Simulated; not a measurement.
# C3H8OZn: one molecule under many settings

How do the results and run time of C3H8OZn respond when the settings are drawn wide?

Program: an electronic-structure code, Gaussian basis. Level of theory: the settings change from run to run. These are calculated values, not measurements.

### 1 The relaxed structure

The structure was relaxed beforehand with PBE0-D4 in a triple-zeta def2 set.

SMILES `C[CH](C)[Zn][OH]`, 13 atoms, charge 0, spin multiplicity 1.

Atoms are counted from 1 here; the program's logs count them from 0.

Bond lengths: C1–C2 1.526 Å, C1–H6 1.093 Å, C1–H7 1.094 Å, C1–H8 1.098 Å, C2–C3 1.526 Å, C2–Zn4 1.947 Å, C2–H9 1.097 Å, C3–H10 1.093 Å, C3–H11 1.094 Å, C3–H12 1.098 Å, Zn4–O5 1.783 Å, O5–H13 0.958 Å. Angles: C2–C1–H6 112.6°, C2–C1–H7 111.8°, C2–C1–H8 110.6°, H6–C1–H7 107.4°, H6–C1–H8 107.3°, H7–C1–H8 106.8°, C1–C2–C3 111.1°, C1–C2–Zn4 112.2°, C1–C2–H9 108.0°, C3–C2–Zn4 112.3°, C3–C2–H9 108.0°, Zn4–C2–H9 104.9°, C2–C3–H10 112.5°, C2–C3–H11 111.8°, C2–C3–H12 110.6°, H10–C3–H11 107.4°, H10–C3–H12 107.3°, H11–C3–H12 106.8° and more.

### 2 B97M-V/cc-pVTZ-DK

Set apart from the defaults: atoms shaken by 0.15 Å.

File in.yaml:

```yaml
crystal:
  periodic: [false, false, false]
  atoms:
    - {symbol: C, position_ang: [-1.138993, -0.770225, 0.355658]}
    - {symbol: C, position_ang: [-0.052747, -0.127403, 0.412900]}
    - {symbol: C, position_ang: [1.095782, -0.999010, 0.216264]}
    - {symbol: Zn, position_ang: [0.297294, 1.745844, -0.468822]}
    - {symbol: O, position_ang: [-0.091052, 3.193359, -1.428506]}
    - {symbol: H, position_ang: [-2.219508, -0.173810, 0.596777]}
    - {symbol: H, position_ang: [-1.488932, -1.103440, -0.855887]}
    - {symbol: H, position_ang: [-1.284715, -1.490877, 0.792029]}
    - {symbol: H, position_ang: [-0.065179, 0.232692, 1.464294]}
    - {symbol: H, position_ang: [2.243831, -0.493051, 0.477453]}
    - {symbol: H, position_ang: [0.930510, -1.518716, -1.068434]}
    - {symbol: H, position_ang: [1.138471, -2.073991, 0.481130]}
    - {symbol: H, position_ang: [0.252445, 4.100820, -0.982452]}
basis:
  gaussian: {orbitals: cc-pVTZ-DK}
hamiltonian: {xc: {name: B97M-V}}
```

Started as:

```bash
$ dft run in.yaml --threads 4 --pin off --events-out ev --progress --plain --max-ram 11315MiB
```

Standard output:

```text
Functional definition: B97M-V
  name "B97M-V"
  cite "Mardirossian & Head-Gordon, J. Chem. Phys. 142, 074111 (2015) doi:10.1063/1.4907719"
  cite "Becke, J. Chem. Phys. 107, 8554 (1997) doi:10.1063/1.475007"
  cite "Vydrov & Van Voorhis, J. Chem. Phys. 133, 244103 (2010) doi:10.1063/1.3521275"
  # Of w^i u^j: cxij and so on, Table III.
  parameter cx00 = 1.000
  parameter cx01 = 1.308
  parameter cx02 = 1.901
  parameter cx10 = 0.416
  parameter cx11 = 3.070
  parameter css00 = 1.000
  parameter css02 = -1.855
  parameter css10 = -5.668
  parameter css32 = -20.497
  parameter css42 = -20.364
  parameter cos00 = 1.000
  parameter cos01 = 1.573
  parameter cos03 = -6.298
  parameter cos10 = 2.535
  parameter cos32 = -6.427
  parameter b = 6.0
  parameter c = 0.01
  gx(w, u) = cx00 + cx01*u + cx02*u^2 + (cx10 + cx11*u)*w
  gss(w, u) = css00 + css02*u^2 + css10*w + (css32*w^3 + css42*w^4)*u^2
  gos(w, u) = cos00 + cos01*u + cos03*u^3 + cos10*w + cos32*w^3*u^2
  exchange = spin_sum(e_x_unif_s*gx(b97_w, b97_u_x))
  correlation = spin_sum(e_c_pw_mod_same_spin*gss(b97_w, b97_u_same))
      + integral(e_c_pw_mod_opposite_spin*gos(b97_w_opposite, b97_u_opposite)) + vv10(b, c)
1662 factors; their error is unknown
mean field evaluation 1: about -54118.2263 eV, gradient 1.1e2 eV
mean field evaluation 2: about -53981.5789 eV, gradient 2.5e2 eV
mean field evaluation 4: about -54140.0681 eV, gradient 4.7e1 eV
mean field evaluation 8: about -54144.6889 eV, gradient 2.5e-1 eV
mean field evaluation 16: about -54144.6300 eV, gradient 1.0e-3 eV
mean field -54144.62995966 eV, -1989.7784504691 hartree, gradient 4.6e-5 eV, S^2 0.000000; 0 other end points of the search recorded, 0 dependent functions left out
reference -54144.63004013 eV, -1989.7784534265 hartree; 32, 32 occupied and 268, 268 virtual orbitals, 1662 factors
Total energy: -54144.63004013 eV, -1989.7784534265 hartree
Relativity: scalar
```

Run time: 19 s. Hardware: 4 threads of Arm Neoverse V1, shared host.

### 3 r2SCAN0/aug-cc-pVDZ

Set apart from the defaults: multiplicity 3.

File in.yaml:

```yaml
crystal:
  periodic: [false, false, false]
  atoms:
    - {symbol: C, position_ang: [-1.304532, -0.844444, 0.242572]}
    - {symbol: C, position_ang: [0.015700, -0.108233, 0.451868]}
    - {symbol: C, position_ang: [1.201881, -0.991766, 0.076723]}
    - {symbol: Zn, position_ang: [0.053890, 1.608634, -0.465074]}
    - {symbol: O, position_ang: [0.054027, 3.126065, -1.401213]}
    - {symbol: H, position_ang: [-2.167667, -0.257943, 0.567667]}
    - {symbol: H, position_ang: [-1.463216, -1.104921, -0.808165]}
    - {symbol: H, position_ang: [-1.316515, -1.785488, 0.807946]}
    - {symbol: H, position_ang: [0.100542, 0.138676, 1.517520]}
    - {symbol: H, position_ang: [2.162702, -0.512605, 0.281611]}
    - {symbol: H, position_ang: [1.190135, -1.260196, -0.983870]}
    - {symbol: H, position_ang: [1.178024, -1.932385, 0.642425]}
    - {symbol: H, position_ang: [0.295048, 3.924636, -0.930010]}
basis:
  gaussian: {orbitals: aug-cc-pVDZ}
magnetization: {spin_polarized: true, initial_magnetization: 2}
hamiltonian: {xc: {name: r2SCAN0}}
```

The command is unchanged.

Standard output, cut to the lines that bear on the results:

```text
Functional definition: r2SCAN0
  name "r2SCAN0"
  cite "Bursch, Neugebauer, Ehlert & Grimme, J. Chem. Phys. 156, 134105 (2022) doi:10.1063/5.0086040"
  cite "Furness, Kaplan, Ning, Perdew & Sun, J. Phys. Chem. Lett. 11, 8208 (2020) doi:10.1021/acs.jpclett.0c02405"
  cite "Furness, Kaplan, Ning, Perdew & Sun, J. Phys. Chem. Lett. 11, 9248 (2020) doi:10.1021/acs.jpclett.0c03077"
  parent r2scan
[...]
2131 factors; their error is unknown
[...]
mean field -53700.65190963 eV, -1973.4625580697 hartree, gradient 2.0e-5 eV, S^2 2.008847; 6 other end points of the search recorded, 0 dependent functions left out
reference -53700.65195715 eV, -1973.4625598159 hartree; 33, 31 occupied and 190, 192 virtual orbitals, 2131 factors
Total energy: -53700.65195715 eV, -1973.4625598159 hartree
```

Wall time 75 s (4 threads of Arm Neoverse V1, shared host); peak memory 1.6 GiB.

⟨S²⟩ 2.009.

### 4 PBEsol/def2-SVPD

Set apart from the defaults: unrestricted orbitals, finite nuclei, D4 dispersion.

Changes to in.yaml since step 3:

```diff
@@ -17,4 +17,5 @@
 basis:
-  gaussian: {orbitals: aug-cc-pVDZ}
-magnetization: {spin_polarized: true, initial_magnetization: 2}
-hamiltonian: {xc: {name: r2SCAN0}}
+  gaussian: {orbitals: def2-SVPD, nuclear_model: gaussian}
+magnetization: {spin_polarized: true, initial_magnetization: 0}
+hamiltonian: {xc: {name: PBEsol}, dispersion: d4}
+output: {forces: true}
```

Launched as before.

Standard output, cut to the lines that bear on the results:

```text
Functional definition: PBEsol
  name "PBEsol"
  cite "Perdew et al., Phys. Rev. Lett. 100, 136406 (2008) doi:10.1103/PhysRevLett.100.136406"
  cite "Perdew, Burke & Ernzerhof, Phys. Rev. Lett. 77, 3865 (1996) doi:10.1103/PhysRevLett.77.3865"
  parent pbesol
[...]
1583 factors; their error is unknown
[...]
mean field -53625.66737694 eV, -1970.7069273196 hartree, gradient 2.6e-5 eV, S^2 0.000000; 0 other end points of the search recorded, 0 dependent functions left out
[...]
reference -53625.66743686 eV, -1970.7069295215 hartree; 32, 32 occupied and 149, 149 virtual orbitals, 1583 factors
Total energy: -53625.74632088 eV, -1970.7098284561 hartree
Atom 0 at    -1.304532    -0.844444     0.242572 Å, force     0.374179     0.335855     0.045395 eV/Å
Atom 1 at     0.015700    -0.108233     0.451868 Å, force    -0.039784    -0.012100    -0.565627 eV/Å
[...]
Atom 3 at     0.053890     1.608634    -0.465074 Å, force     0.001301    -0.358378     0.228693 eV/Å
Atom 4 at     0.054027     3.126065    -1.401213 Å, force    -0.196399    -0.509402    -0.473080 eV/Å
Atom 5 at    -2.167667    -0.257943     0.567667 Å, force    -0.451699     0.289031     0.165644 eV/Å
Atom 6 at    -1.463216    -1.104921    -0.808165 Å, force    -0.086869    -0.134841    -0.531871 eV/Å
Atom 7 at    -1.316515    -1.785488     0.807946 Å, force     0.000628    -0.475874     0.288038 eV/Å
Atom 8 at     0.100542     0.138676     1.517520 Å, force     0.044818     0.184846     0.534419 eV/Å
Atom 9 at     2.162702    -0.512605     0.281611 Å, force     0.499466     0.232685     0.102146 eV/Å
Atom 10 at     1.190135    -1.260196    -0.983870 Å, force    -0.000360    -0.139306    -0.537658 eV/Å
Atom 11 at     1.178024    -1.932385     0.642425 Å, force    -0.018450    -0.474629     0.289581 eV/Å
Atom 12 at     0.295048     3.924636    -0.930010 Å, force     0.195982     0.686010     0.362533 eV/Å
Dipole moment:     0.065046    -0.163615     0.374091 e Å
```

It took 4.8 s on 4 threads of Arm Neoverse V1, shared host.

Largest force 0.800 eV/Å, dipole 1.99 D, ⟨S²⟩ 0.000.

### 5 LC-wPBE/cc-pVTZ

This run has a point charge of -1.00 e beside it.

Changes to in.yaml since step 4:

```diff
@@ -17,5 +17,4 @@
 basis:
-  gaussian: {orbitals: def2-SVPD, nuclear_model: gaussian}
-magnetization: {spin_polarized: true, initial_magnetization: 0}
-hamiltonian: {xc: {name: PBEsol}, dispersion: d4}
+  gaussian: {orbitals: cc-pVTZ, point_charges: [{charge: -1.00, position_ang: [6.225, 0.954, -0.561]}]}
+hamiltonian: {xc: {name: LC-wPBE}}
 output: {forces: true}
```

Launched as before.

Standard output, cut to the lines that bear on the results:

```text
Functional definition: LC-wPBE
  name "LC-wPBE"
  cite "Vydrov & Scuseria, J. Chem. Phys. 125, 234109 (2006) doi:10.1063/1.2409292"
  cite "Heyd & Scuseria, J. Chem. Phys. 120, 7274 (2004) doi:10.1063/1.1668634"
  cite "Ernzerhof & Perdew, J. Chem. Phys. 109, 3313 (1998) doi:10.1063/1.476928"
  cite "Perdew, Burke & Ernzerhof, Phys. Rev. Lett. 77, 3865 (1996) doi:10.1103/PhysRevLett.77.3865"
  parent pbe
[...]
1649 factors; their error is unknown
457 factors; integrals over basis functions are off by at most 3.8e-5 eV
[...]
mean field -53702.85478334 eV, -1973.5435121855 hartree, gradient 8.2e-5 eV, S^2 0.000000; 0 other end points of the search recorded, 0 dependent functions left out
[...]
reference -53702.85478335 eV, -1973.5435121858 hartree; 32, 32 occupied and 268, 268 virtual orbitals, 1649 factors
Total energy: -53702.85478335 eV, -1973.5435121858 hartree
[...]
Atom 3 at     0.053890     1.608634    -0.465074 Å, force     0.224174     0.021476    -0.143463 eV/Å
Atom 4 at     0.054027     3.126065    -1.401213 Å, force    -0.167017    -0.192570     0.290807 eV/Å
Atom 5 at    -2.167667    -0.257943     0.567667 Å, force     0.025397    -0.017886    -0.015828 eV/Å
Atom 6 at    -1.463216    -1.104921    -0.808165 Å, force     0.023148     0.018572     0.055202 eV/Å
Atom 7 at    -1.316515    -1.785488     0.807946 Å, force    -0.007807     0.055180    -0.048800 eV/Å
Atom 8 at     0.100542     0.138676     1.517520 Å, force    -0.009324    -0.060462    -0.062415 eV/Å
Atom 9 at     2.162702    -0.512605     0.281611 Å, force    -0.070977    -0.051376    -0.068404 eV/Å
Atom 10 at     1.190135    -1.260196    -0.983870 Å, force     0.013766     0.041543     0.073493 eV/Å
Atom 11 at     1.178024    -1.932385     0.642425 Å, force    -0.010861     0.076890    -0.035095 eV/Å
Atom 12 at     0.295048     3.924636    -0.930010 Å, force     0.055352    -0.105530    -0.063513 eV/Å
Dipole moment:     0.280121    -0.050687     0.362041 e Å
```

It took 6 s on 4 threads of Arm Neoverse V1, shared host; peak memory 0.69 GiB.

Largest force 0.387 eV/Å, dipole 2.21 D.

### 6 PBE0-DH/def2-mTZVPP

Set apart from the defaults: atoms shaken by 0.15 Å, high accuracy.

File in.yaml:

```yaml
crystal:
  periodic: [false, false, false]
  atoms:
    - {symbol: C, position_ang: [-1.516455, -0.719754, 0.137670]}
    - {symbol: C, position_ang: [-0.263372, -0.039273, 0.524883]}
    - {symbol: C, position_ang: [1.105812, -1.063688, 0.253960]}
    - {symbol: Zn, position_ang: [0.070114, 1.594864, -0.365431]}
    - {symbol: O, position_ang: [0.080399, 3.243031, -1.556538]}
    - {symbol: H, position_ang: [-2.155302, -0.518132, 0.633306]}
    - {symbol: H, position_ang: [-1.378667, -1.201584, -0.870525]}
    - {symbol: H, position_ang: [-1.287024, -1.694521, 0.747006]}
    - {symbol: H, position_ang: [-0.105470, 0.271426, 1.549152]}
    - {symbol: H, position_ang: [2.118407, -0.275389, -0.050440]}
    - {symbol: H, position_ang: [1.222626, -1.449930, -1.161771]}
    - {symbol: H, position_ang: [1.209352, -2.019138, 0.889374]}
    - {symbol: H, position_ang: [0.391398, 3.939506, -0.712312]}
basis:
  gaussian: {orbitals: def2-mTZVPP}
hamiltonian: {xc: {name: PBE0-DH}}
accuracy: high
```

Launched as before.

Standard output, cut to the lines that bear on the results:

```text
Functional definition: PBE0-DH
  name "PBE0-DH"
  cite "Brémond & Adamo, J. Chem. Phys. 135, 024106 (2011) doi:10.1063/1.3604569"
  cite "Perdew, Burke & Ernzerhof, Phys. Rev. Lett. 77, 3865 (1996) doi:10.1103/PhysRevLett.77.3865"
[...]
3457 factors; integrals over basis functions are off by at most 3.9e-8 eV
[...]
mean field -53683.23045697 eV, -1972.8223314932 hartree, gradient 3.6e-8 eV, S^2 0.000000; 0 other end points of the search recorded, 0 dependent functions left out
9 core orbitals not correlated: weight in the atoms' cores, before any rotation towards them, 1.000 or more for the frozen orbitals, at most 0.000 for the correlated occupied ones
reference -53683.23045916 eV, -1972.8223315735 hartree; 23, 23 occupied and 122, 122 virtual orbitals, 3457 factors
second order -40.57863223 eV of doubles, -0.00000000 eV of singles
Total energy: -53688.30278819 eV, -1973.0087362271 hartree
```

It took 12 s on 4 threads of Arm Neoverse V1, shared host; peak memory 0.83 GiB.

(Continued in part 2 of 2.)
